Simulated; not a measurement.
# Na: single points about a listed cell

A set of self-consistent runs on Na under moves of single atoms, further strains and shifts, distortions that keep the symmetry, other functionals, to map its energy surface near the listed cell.

Computed with an electronic-structure code (DFT PBEsol, scalar-relativistic, plane waves, PAW, unless a step's input says otherwise).

1 further run of the same task is left out (set aside as unsound or not needed).

**1. The starting structure**

It takes space group Im-3m (No. 229, cubic). The conventional cell has a = 4.235 Å, b = 4.235 Å, c = 4.235 Å, α = 90.00°, β = 90.00°, γ = 90.00°. Around Na (site symmetry m-3m) lie 8 Na at 3.67 Å.

Structure file:

```
CELL_PARAMETERS angstrom
-2.11750 2.11750 2.11750
2.11750 -2.11750 2.11750
2.11750 2.11750 -2.11750
ATOMIC_POSITIONS crystal
Na 0.00000 0.00000 0.00000
```

The structure comes from the Crystallography Open Database.

**2. A change within the space group**

The change: strain xx, yy, zz, yz, xz, xy = +2.1, +2.1, +2.1, +0.0, +0.0, +0.0 %.

File input.yaml:

```yaml
crystal:
  lattice:
    - [-2.161819275, 2.161819275, 2.161819275]
    - [2.161819275, -2.161819275, 2.161819275]
    - [2.161819275, 2.161819275, -2.161819275]
  atoms:
    - { symbol: Na, position: [0.0, 0.0, 0.0] }
basis:
  ecutwfc: 420
kpoints:
  mp_grid: { grid: [14, 14, 14] }
hamiltonian:
  xc: pbesol
scf:
  occupations: { method: gaussian, width: 0.1 }
output:
  forces: true
  stress: true
  eigenvalues: true
  populations: true
```

The log of the run, shortened:

```text
Warning: RAYON_NUM_THREADS=1 ignored (pool sized by the plan → 1); use --threads N
[...]
Pseudopotentials: kind: paw
Pseudopotential: Na, paw, valence charge 9, recommended cutoff 420 eV (normal), Na.paw
Functional definition: PBEsol
[...]
Crystal: 1 atoms, lattice volume = 40.413 Å³
Basis set: ecut = 420 eV, 791 PW (Γ), exchange–correlation on 54×54×54 points (8 copies of the dense FFT grid, shifted against one another)
Bands: 9, of which v1, the nominal top of the filled ones, is band 5 counted from 1 (4 counted from 0)
Symmetry: 48 space group operations
Space group: Im-3m (ITA 229), of the structure as read, at distance tolerance 3.4e-5 Å
k-points: 104 of 2744
[...]
SCF iter   1: F=—  HF=-1475.861013 eV  |F-HF|=—  |Δ(HF+E_count)|=         —  Δρ=1.49e-3  dr2=4.01e-4  ethr=1.77e-3  ⟨swp⟩=4.9  Hψ=5966  notcnv=0
[...]
SCF iter   6: F=-1475.860532 eV  HF=-1475.860532 eV  |F-HF|=6.31e-9  |Δ(HF+E_count)|=   3.49e-8  Δρ=7.55e-6  dr2=1.52e-8  ethr=1.11e-9  ⟨swp⟩=4.8  Hψ=3284  notcnv=0
[...]
SCF converged after 6 iterations
Free energy (F): -1475.860532 eV
[...]
E sigma→0 (E₀):  -1475.858971 eV
Entropy (-TS):   -0.003123 eV (-3.123 meV/atom)
Fermi energy:    1.343002 eV
[...]
--- Forces (eV/Å), atoms counted from 1 ---
  atom   1  Na     0.00000000    -0.00000000     0.00000000
[...]
--- Stress (GPa, compression-positive) ---
       -0.697426       0.000000       0.000000
       -0.000000      -0.697426      -0.000000
       -0.000000       0.000000      -0.697426
  P = ⅓ Tr σ = -0.6974 GPa (-6.974 kbar)
--- Band table (eV; the first three rows and the last of 104) ---
  k-point 0: bands = ["-51.4273", "-23.4967", "-23.4967", "-23.4967", "-1.7276", "12.5342", "12.5342", "12.5342", "13.4948"]
[...]
--- Löwdin populations: 1 site ---
  site symbol       q [e]
     0     Na      8.9628
  spilling = 0.004132 (of n_electrons = 9.000000)
```

Run time: 4.2 s. Hardware: 1 thread of an Arm CPU, shared host; peak memory 0.29 GiB.

Per atom:

```
atom  Löwdin electrons
 Na1              8.96
```

**3. A change within a subgroup**

The change: strain xx, yy, zz, yz, xz, xy = +1.0, +1.0, +1.0, +1.0, +1.0, -1.0 %.

File input.yaml:

```yaml
crystal:
  lattice:
    - [-2.138526775, 2.180876775, 2.138526775]
    - [2.180876775, -2.138526775, 2.138526775]
    - [2.096176775, 2.096176775, -2.096176775]
  atoms:
    - { symbol: Na, position: [0.0, 0.0, 0.0] }
basis:
  ecutwfc: 420
kpoints:
  mp_grid: { grid: [12, 12, 12] }
hamiltonian:
  xc: pbesol
scf:
  occupations: { method: gaussian, width: 0.1 }
output:
  forces: true
  stress: true
  eigenvalues: true
  populations: true
```

The log of the run, shortened:

```text
Warning: RAYON_NUM_THREADS=1 ignored (pool sized by the plan → 1); use --threads N
[...]
[... 3 set-up lines as earlier in the session ...]
[...]
Crystal: 1 atoms, lattice volume = 39.109 Å³
Basis set: ecut = 420 eV, 767 PW (Γ), exchange–correlation on 50×50×50 points (8 copies of the dense FFT grid, shifted against one another)
Bands: 9, of which v1, the nominal top of the filled ones, is band 5 counted from 1 (4 counted from 0)
Symmetry: 12 space group operations
Space group: R-3m (ITA 166), of the structure as read, at distance tolerance 3.4e-5 Å
k-points: 189 of 1728
[...]
SCF iter   1: F=—  HF=-1475.863563 eV  |F-HF|=—  |Δ(HF+E_count)|=         —  Δρ=1.55e-3  dr2=4.19e-4  ethr=1.77e-3  ⟨swp⟩=5.0  Hψ=10878  notcnv=0
[...]
SCF iter   6: F=-1475.863075 eV  HF=-1475.863075 eV  |F-HF|=1.10e-8  |Δ(HF+E_count)|=   6.42e-9  Δρ=9.05e-6  dr2=1.69e-8  ethr=9.54e-10  ⟨swp⟩=3.8  Hψ=6004  notcnv=0
[...]
SCF converged after 6 iterations
Free energy (F): -1475.863075 eV
[...]
E sigma→0 (E₀):  -1475.861334 eV
Entropy (-TS):   -0.003481 eV (-3.481 meV/atom)
Fermi energy:    1.459123 eV
[...]
--- Forces (eV/Å), atoms counted from 1 ---
  atom   1  Na     0.00000000     0.00000000     0.00000000
[...]
--- Stress (GPa, compression-positive) ---
       -0.507224       0.079839      -0.079839
        0.079839      -0.507224      -0.079839
       -0.079839      -0.079839      -0.507224
  P = ⅓ Tr σ = -0.5072 GPa (-5.072 kbar)
--- Band table (eV; the first three rows and the last of 189) ---
  k-point 0: bands = ["-51.2716", "-23.3408", "-23.3399", "-23.3399", "-1.6649", "12.7675", "12.8281", "12.8281", "13.9488"]
[...]
--- Löwdin populations: 1 site ---
  site symbol       q [e]
     0     Na      8.9630
  spilling = 0.004116 (of n_electrons = 9.000000)
```

Wall time 7.2 s (1 thread of an Arm CPU, shared host); peak memory 0.31 GiB.

Per atom:

```
atom  Löwdin electrons
 Na1              8.96
```

**4. One atom moved**

Against the listed cell: atom 1 (Na) moved by 0.37 Å.

File input.yaml:

```yaml
crystal:
  lattice:
    - [-2.1175, 2.1175, 2.1175]
    - [2.1175, -2.1175, 2.1175]
    - [2.1175, 2.1175, -2.1175]
  atoms:
    - { symbol: Na, position: [-0.0565997639, 0.0064746163, 0.0684014168] }
basis:
  ecutwfc: 420
kpoints:
  mp_grid: { grid: [12, 12, 12] }
hamiltonian:
  xc: pbesol
scf:
  occupations: { method: gaussian, width: 0.1 }
output:
  forces: true
  stress: true
  eigenvalues: true
  populations: true
```

The log of the run, shortened:

```text
Warning: RAYON_NUM_THREADS=1 ignored (pool sized by the plan → 1); use --threads N
[...]
[... 3 set-up lines as earlier in the session ...]
[...]
Crystal: 1 atoms, lattice volume = 37.978 Å³
Basis set: ecut = 420 eV, 767 PW (Γ), exchange–correlation on 50×50×50 points (8 copies of the dense FFT grid, shifted against one another)
Bands: 9, of which v1, the nominal top of the filled ones, is band 5 counted from 1 (4 counted from 0)
[... 2 set-up lines as earlier in the session ...]
k-points: 72 of 1728
[...]
SCF iter   1: F=—  HF=-1475.867075 eV  |F-HF|=—  |Δ(HF+E_count)|=         —  Δρ=1.60e-3  dr2=4.30e-4  ethr=1.77e-3  ⟨swp⟩=4.9  Hψ=4128  notcnv=0
[...]
SCF iter   6: F=-1475.866566 eV  HF=-1475.866566 eV  |F-HF|=1.84e-11  |Δ(HF+E_count)|=   8.98e-9  Δρ=2.89e-7  dr2=9.28e-12  ethr=8.48e-11  ⟨swp⟩=2.8  Hψ=2266  notcnv=0
[...]
SCF converged after 6 iterations
Free energy (F): -1475.866566 eV
[...]
E sigma→0 (E₀):  -1475.864688 eV
Entropy (-TS):   -0.003756 eV (-3.756 meV/atom)
Fermi energy:    1.577262 eV
[...]
--- Forces (eV/Å), atoms counted from 1 ---
  atom   1  Na     0.00000000    -0.00000000     0.00000000
[...]
--- Stress (GPa, compression-positive) ---
       -0.324306       0.000000       0.000000
        0.000000      -0.324306       0.000000
        0.000000       0.000000      -0.324306
  P = ⅓ Tr σ = -0.3243 GPa (-3.243 kbar)
--- Band table (eV; the first three rows and the last of 72) ---
  k-point 0: bands = ["-51.1273", "-23.1949", "-23.1949", "-23.1949", "-1.6062", "13.1733", "13.1733", "13.1733", "14.1698"]
[...]
--- Löwdin populations: 1 site ---
  site symbol       q [e]
     0     Na      8.9634
  spilling = 0.004064 (of n_electrons = 9.000000)
```

Wall time 3.2 s (1 thread of an Arm CPU, shared host); peak memory 0.27 GiB.

Per atom:

```
atom  Löwdin electrons
 Na1              8.96
```

**5. A single atom displaced**

What differs from the listed cell: atom 1 (Na) moved by 0.38 Å.

Edit input.yaml of step 4 so:

```diff
@@ -6,3 +6,3 @@
   atoms:
-    - { symbol: Na, position: [-0.0565997639, 0.0064746163, 0.0684014168] }
+    - { symbol: Na, position: [0.0885478158, 0.0, 0.0885478158] }
 basis:
@@ -19,2 +19 @@
   eigenvalues: true
-  populations: true
```

The log of the run, shortened:

```text
Warning: RAYON_NUM_THREADS=1 ignored (pool sized by the plan → 1); use --threads N
[...]
[... 3 set-up lines as earlier in the session ...]
[...]
Crystal: 1 atoms, lattice volume = 37.978 Å³
Basis set: ecut = 420 eV, 767 PW (Γ), exchange–correlation on 50×50×50 points (8 copies of the dense FFT grid, shifted against one another)
Bands: 9, of which v1, the nominal top of the filled ones, is band 5 counted from 1 (4 counted from 0)
[... 2 set-up lines as earlier in the session ...]
k-points: 72 of 1728
[...]
SCF iter   1: F=—  HF=-1475.867074 eV  |F-HF|=—  |Δ(HF+E_count)|=         —  Δρ=1.60e-3  dr2=4.30e-4  ethr=1.77e-3  ⟨swp⟩=4.9  Hψ=4128  notcnv=0
[...]
SCF iter   6: F=-1475.866566 eV  HF=-1475.866566 eV  |F-HF|=1.98e-11  |Δ(HF+E_count)|=   7.12e-9  Δρ=3.05e-7  dr2=1.04e-11  ethr=8.46e-11  ⟨swp⟩=2.8  Hψ=2266  notcnv=0
[...]
SCF converged after 6 iterations
Free energy (F): -1475.866566 eV
[...]
E sigma→0 (E₀):  -1475.864688 eV
Entropy (-TS):   -0.003756 eV (-3.756 meV/atom)
Fermi energy:    1.577262 eV
[...]
--- Forces (eV/Å), atoms counted from 1 ---
  atom   1  Na    -0.00000000    -0.00000000     0.00000000
[...]
--- Stress (GPa, compression-positive) ---
       -0.324306       0.000000      -0.000000
        0.000000      -0.324306       0.000000
        0.000000       0.000000      -0.324306
  P = ⅓ Tr σ = -0.3243 GPa (-3.243 kbar)
--- Band table (eV; the first three rows and the last of 72) ---
  k-point 0: bands = ["-51.1273", "-23.1949", "-23.1949", "-23.1949", "-1.6062", "13.1733", "13.1733", "13.1733", "14.1698"]
[...]
```

Wall time 2.4 s (1 thread of an Arm CPU, shared host); peak memory 0.27 GiB.

**6. A change within a subgroup**

What differs from the listed cell: strain xx, yy, zz, yz, xz, xy = +3.0, +0.0, +3.0, -1.1, +0.9, +1.1 %.

File input.yaml:

```yaml
crystal:
  lattice:
    - [-2.139627875, 2.07332895, 2.139627875]
    - [2.179055725, -2.11830465, 2.224031425]
    - [2.184603575, 2.16328035, -2.184603575]
  atoms:
    - { symbol: Na, position: [0.0, 0.0, 0.0] }
basis:
  ecutwfc: 420
kpoints:
  mp_grid: { grid: [12, 12, 12] }
hamiltonian:
  xc: pbesol
scf:
  occupations: { method: gaussian, width: 0.1 }
output:
  forces: true
  stress: true
  eigenvalues: true
  populations: true
```

The log of the run, shortened:

```text
Warning: RAYON_NUM_THREADS=1 ignored (pool sized by the plan → 1); use --threads N
[...]
[... 3 set-up lines as earlier in the session ...]
[...]
Crystal: 1 atoms, lattice volume = 40.324 Å³
Basis set: ecut = 420 eV, 771 PW (Γ), exchange–correlation on 50×54×54 points (8 copies of the dense FFT grid, shifted against one another)
Bands: 9, of which v1, the nominal top of the filled ones, is band 5 counted from 1 (4 counted from 0)
Symmetry: 4 space group operations
Space group: C2/m (ITA 12), of the structure as read, at distance tolerance 3.4e-5 Å
k-points: 476 of 1728
[...]
SCF iter   1: F=—  HF=-1475.859273 eV  |F-HF|=—  |Δ(HF+E_count)|=         —  Δρ=1.49e-3  dr2=4.07e-4  ethr=1.77e-3  ⟨swp⟩=5.0  Hψ=27372  notcnv=0
[...]
SCF iter   6: F=-1475.858792 eV  HF=-1475.858792 eV  |F-HF|=4.68e-9  |Δ(HF+E_count)|=   3.09e-8  Δρ=7.38e-6  dr2=1.65e-8  ethr=1.11e-9  ⟨swp⟩=4.8  Hψ=15002  notcnv=0
[...]
SCF converged after 6 iterations
Free energy (F): -1475.858792 eV
[...]
E sigma→0 (E₀):  -1475.857222 eV
Entropy (-TS):   -0.003139 eV (-3.139 meV/atom)
Fermi energy:    1.342559 eV
[...]
--- Forces (eV/Å), atoms counted from 1 ---
  atom   1  Na     0.00000000     0.00000000     0.00000000
[...]
--- Stress (GPa, compression-positive) ---
       -0.651467      -0.081020      -0.087482
       -0.081020      -0.734082       0.081020
       -0.087482       0.081020      -0.651467
  P = ⅓ Tr σ = -0.6790 GPa (-6.790 kbar)
--- Band table (eV; the first three rows and the last of 476) ---
  k-point 0: bands = ["-51.4180", "-23.4880", "-23.4871", "-23.4870", "-1.7235", "12.2297", "12.6125", "12.6593", "13.4145"]
[...]
--- Löwdin populations: 1 site ---
  site symbol       q [e]
     0     Na      8.9626
  spilling = 0.004160 (of n_electrons = 9.000000)
```

Run time: 19 s. Hardware: 1 thread of an Arm CPU, shared host; peak memory 0.41 GiB.

Site by site:

```
atom  Löwdin electrons
 Na1              8.96
```

**7. Functional and cell changed: r2SCAN**

Against the listed cell: strain xx, yy, zz, yz, xz, xy = -1.7, -1.7, -1.7, +0.0, +0.0, +0.0 %.

File input.yaml:

```yaml
crystal:
  lattice:
    - [-2.081227225, 2.081227225, 2.081227225]
    - [2.081227225, -2.081227225, 2.081227225]
    - [2.081227225, 2.081227225, -2.081227225]
  atoms:
    - { symbol: Na, position: [0.0, 0.0, 0.0] }
basis:
  ecutwfc: 500
kpoints:
  mp_grid: { grid: [14, 14, 14] }
hamiltonian:
  xc: r2scan
scf:
  occupations: { method: gaussian, width: 0.1 }
output:
  forces: true
  stress: true
  eigenvalues: true
  populations: true
```

The log of the run, shortened:

```text
Warning: RAYON_NUM_THREADS=1 ignored (pool sized by the plan → 1); use --threads N
[...]
[... 1 set-up line as earlier in the session ...]
Pseudopotential: Na, paw, valence charge 9, recommended cutoff 500 eV (meta_gga), Na.paw
Functional definition: r2SCAN
[...]
Crystal: 1 atoms, lattice volume = 36.059 Å³
Basis set: ecut = 500 eV, 935 PW (Γ), exchange–correlation on 108×108×108 points (64 copies of the dense FFT grid, shifted against one another)
Bands: 9, of which v1, the nominal top of the filled ones, is band 5 counted from 1 (4 counted from 0)
[... 1 set-up line as earlier in the session ...]
Space group: Im-3m (ITA 229), of the structure as read, at distance tolerance 3.3e-5 Å
k-points: 104 of 2744
[...]
SCF iter   1: F=—  HF=-1488.618080 eV  |F-HF|=—  |Δ(HF+E_count)|=         —  Δρ=7.39e-3  dr2=8.70e-3  dr2_τ=1.24e-4  ethr=1.77e-3  ⟨swp⟩=5.0  Hψ=6080  notcnv=0
[...]
SCF iter   6: F=-1488.613737 eV  HF=-1488.613737 eV  |F-HF|=7.10e-9  |Δ(HF+E_count)|=   1.12e-7  Δρ=4.93e-6  dr2=4.91e-9  dr2_τ=9.64e-10  ethr=1.11e-9  ⟨swp⟩=6.3  Hψ=4421  notcnv=0
[...]
SCF converged after 6 iterations
Free energy (F): -1488.613737 eV
[...]
E sigma→0 (E₀):  -1488.612265 eV
Entropy (-TS):   -0.002944 eV (-2.944 meV/atom)
Fermi energy:    1.850519 eV
[...]
--- Forces (eV/Å), atoms counted from 1 ---
  atom   1  Na     0.00000000    -0.00000000     0.00000000
[...]
--- Stress (GPa, compression-positive) ---
        0.362672       0.000000       0.000000
        0.000000       0.362672       0.000000
        0.000000      -0.000000       0.362672
  P = ⅓ Tr σ = 0.3627 GPa (3.627 kbar)
--- Band table (eV; the first three rows and the last of 104) ---
  k-point 0: bands = ["-53.6152", "-24.0076", "-24.0076", "-24.0076", "-1.6790", "14.6881", "14.6881", "14.6881", "15.8505"]
[...]
--- Löwdin populations: 1 site ---
  site symbol       q [e]
     0     Na      8.9565
  spilling = 0.004836 (of n_electrons = 9.000000)
```

Run time: 9.4 s. Hardware: 1 thread of an Arm CPU, shared host; peak memory 0.36 GiB.

By site:

```
atom  Löwdin electrons
 Na1              8.96
```

**8. Functional and cell changed: PBE**

Against the listed cell: strain xx, yy, zz, yz, xz, xy = -1.5, -1.5, -1.5, +0.0, +0.0, +0.0 %.

File input.yaml:

```yaml
crystal:
  lattice:
    - [-2.084699925, 2.084699925, 2.084699925]
    - [2.084699925, -2.084699925, 2.084699925]
    - [2.084699925, 2.084699925, -2.084699925]
  atoms:
    - { symbol: Na, position: [0.0, 0.0, 0.0] }
basis:
  ecutwfc: 420
kpoints:
  mp_grid: { grid: [14, 14, 14] }
hamiltonian:
  xc: pbe
scf:
  occupations: { method: gaussian, width: 0.1 }
output:
  forces: true
  stress: true
  eigenvalues: true
```

The log of the run, shortened:

```text
Warning: RAYON_NUM_THREADS=1 ignored (pool sized by the plan → 1); use --threads N
[...]
[... 2 set-up lines as earlier in the session ...]
Functional definition: PBE
[...]
Crystal: 1 atoms, lattice volume = 36.240 Å³
Basis set: ecut = 420 eV, 683 PW (Γ), exchange–correlation on 50×50×50 points (8 copies of the dense FFT grid, shifted against one another)
Bands: 9, of which v1, the nominal top of the filled ones, is band 5 counted from 1 (4 counted from 0)
[... 2 set-up lines as earlier in the session ...]
k-points: 104 of 2744
[...]
SCF iter   1: F=—  HF=-1486.416959 eV  |F-HF|=—  |Δ(HF+E_count)|=         —  Δρ=4.73e-4  dr2=4.13e-5  ethr=1.77e-3  ⟨swp⟩=4.9  Hψ=5993  notcnv=0
[...]
SCF iter   6: F=-1486.416862 eV  HF=-1486.416862 eV  |F-HF|=9.74e-10  |Δ(HF+E_count)|=   1.10e-8  Δρ=2.37e-6  dr2=1.03e-9  ethr=2.50e-10  ⟨swp⟩=3.1  Hψ=3428  notcnv=0
[...]
SCF converged after 6 iterations
Free energy (F): -1486.416862 eV
[...]
E sigma→0 (E₀):  -1486.415356 eV
Entropy (-TS):   -0.003012 eV (-3.012 meV/atom)
Fermi energy:    1.813242 eV
[...]
--- Forces (eV/Å), atoms counted from 1 ---
  atom   1  Na     0.00000000     0.00000000     0.00000000
[...]
--- Stress (GPa, compression-positive) ---
        0.158181       0.000000      -0.000000
       -0.000000       0.158181      -0.000000
        0.000000       0.000000       0.158181
  P = ⅓ Tr σ = 0.1582 GPa (1.582 kbar)
--- Band table (eV; the first three rows and the last of 104) ---
  k-point 0: bands = ["-51.1430", "-23.0460", "-23.0460", "-23.0460", "-1.4844", "13.7167", "13.7167", "13.7167", "14.7303"]
[...]
```

Run time: 2.7 s. Hardware: 1 thread of an Arm CPU, shared host; peak memory 0.27 GiB.

**9. A distortion that keeps the symmetry**

The change: strain xx, yy, zz, yz, xz, xy = +4.2, +4.2, +4.2, +0.0, +0.0, +0.0 %.

File input.yaml:

```yaml
crystal:
  lattice:
    - [-2.205482125, 2.205482125, 2.205482125]
    - [2.205482125, -2.205482125, 2.205482125]
    - [2.205482125, 2.205482125, -2.205482125]
  atoms:
    - { symbol: Na, position: [0.0, 0.0, 0.0] }
basis:
  ecutwfc: 420
kpoints:
  mp_grid: { grid: [12, 12, 12] }
hamiltonian:
  xc: pbesol
scf:
  occupations: { method: gaussian, width: 0.1 }
output:
  forces: true
  stress: true
  eigenvalues: true
```

The log of the run, shortened:

```text
Warning: RAYON_NUM_THREADS=1 ignored (pool sized by the plan → 1); use --threads N
[...]
[... 3 set-up lines as earlier in the session ...]
[...]
Crystal: 1 atoms, lattice volume = 42.911 Å³
Basis set: ecut = 420 eV, 887 PW (Γ), exchange–correlation on 54×54×54 points (8 copies of the dense FFT grid, shifted against one another)
Bands: 9, of which v1, the nominal top of the filled ones, is band 5 counted from 1 (4 counted from 0)
[... 1 set-up line as earlier in the session ...]
Space group: Im-3m (ITA 229), of the structure as read, at distance tolerance 3.5e-5 Å
k-points: 72 of 1728
[...]
SCF iter   1: F=—  HF=-1475.846104 eV  |F-HF|=—  |Δ(HF+E_count)|=         —  Δρ=1.38e-3  dr2=3.62e-4  ethr=1.77e-3  ⟨swp⟩=5.0  Hψ=4113  notcnv=0
[...]
SCF iter   6: F=-1475.845661 eV  HF=-1475.845661 eV  |F-HF|=1.75e-10  |Δ(HF+E_count)|=   1.90e-8  Δρ=8.53e-7  dr2=1.02e-10  ethr=2.04e-10  ⟨swp⟩=3.3  Hψ=2437  notcnv=0
[...]
SCF converged after 6 iterations
Free energy (F): -1475.845661 eV
[...]
E sigma→0 (E₀):  -1475.843706 eV
Entropy (-TS):   -0.003911 eV (-3.911 meV/atom)
Fermi energy:    1.107664 eV
[...]
--- Forces (eV/Å), atoms counted from 1 ---
  atom   1  Na     0.00000000    -0.00000000     0.00000000
[...]
--- Stress (GPa, compression-positive) ---
       -0.967127       0.000000      -0.000000
        0.000000      -0.967127      -0.000000
       -0.000000       0.000000      -0.967127
  P = ⅓ Tr σ = -0.9671 GPa (-9.671 kbar)
--- Band table (eV; the first three rows and the last of 72) ---
  k-point 0: bands = ["-51.7064", "-23.7771", "-23.7771", "-23.7771", "-1.8343", "11.9430", "11.9430", "11.9430", "12.8707"]
[...]
```

It took 2.6 s on 1 thread of an Arm CPU, shared host; peak memory 0.27 GiB.

**10. All points side by side**

```
step                                  case  energy (meV/atom)  pressure (GPa)  largest force (eV/Å)  gap on the mesh (eV)
   2       a change within the space group               +0.0            -0.7                  0.00                  0.00
   3            a change within a subgroup              -2.4*            -0.5                  0.00                  0.00
   4                        one atom moved              -5.7*            -0.3                  0.00                  0.00
   5               a single atom displaced              -5.7*            -0.3                  0.00                  0.00
   6            a change within a subgroup              +1.7*            -0.7                  0.00                  0.00
   7   functional and cell changed: r2SCAN                n/a             0.4                  0.00                  0.00
   8      functional and cell changed: PBE                n/a             0.2                  0.00                  0.00
   9  a distortion that keeps the symmetry             +15.3*            -1.0                  0.00                  0.00
```

Energies are counted from step 2, with the smearing taken to zero; a star marks another k mesh, which can shift energies by itself, so starred rows don't rank against the others. Other atoms or functionals have another zero of energy (n/a). A gap of 0.00 means none on the mesh at this level.

**Reading.** With one atom in the cell, moving it shifts the whole crystal, so no force arises from that. The distorted cells of the listed formula and level show no gap on the mesh.
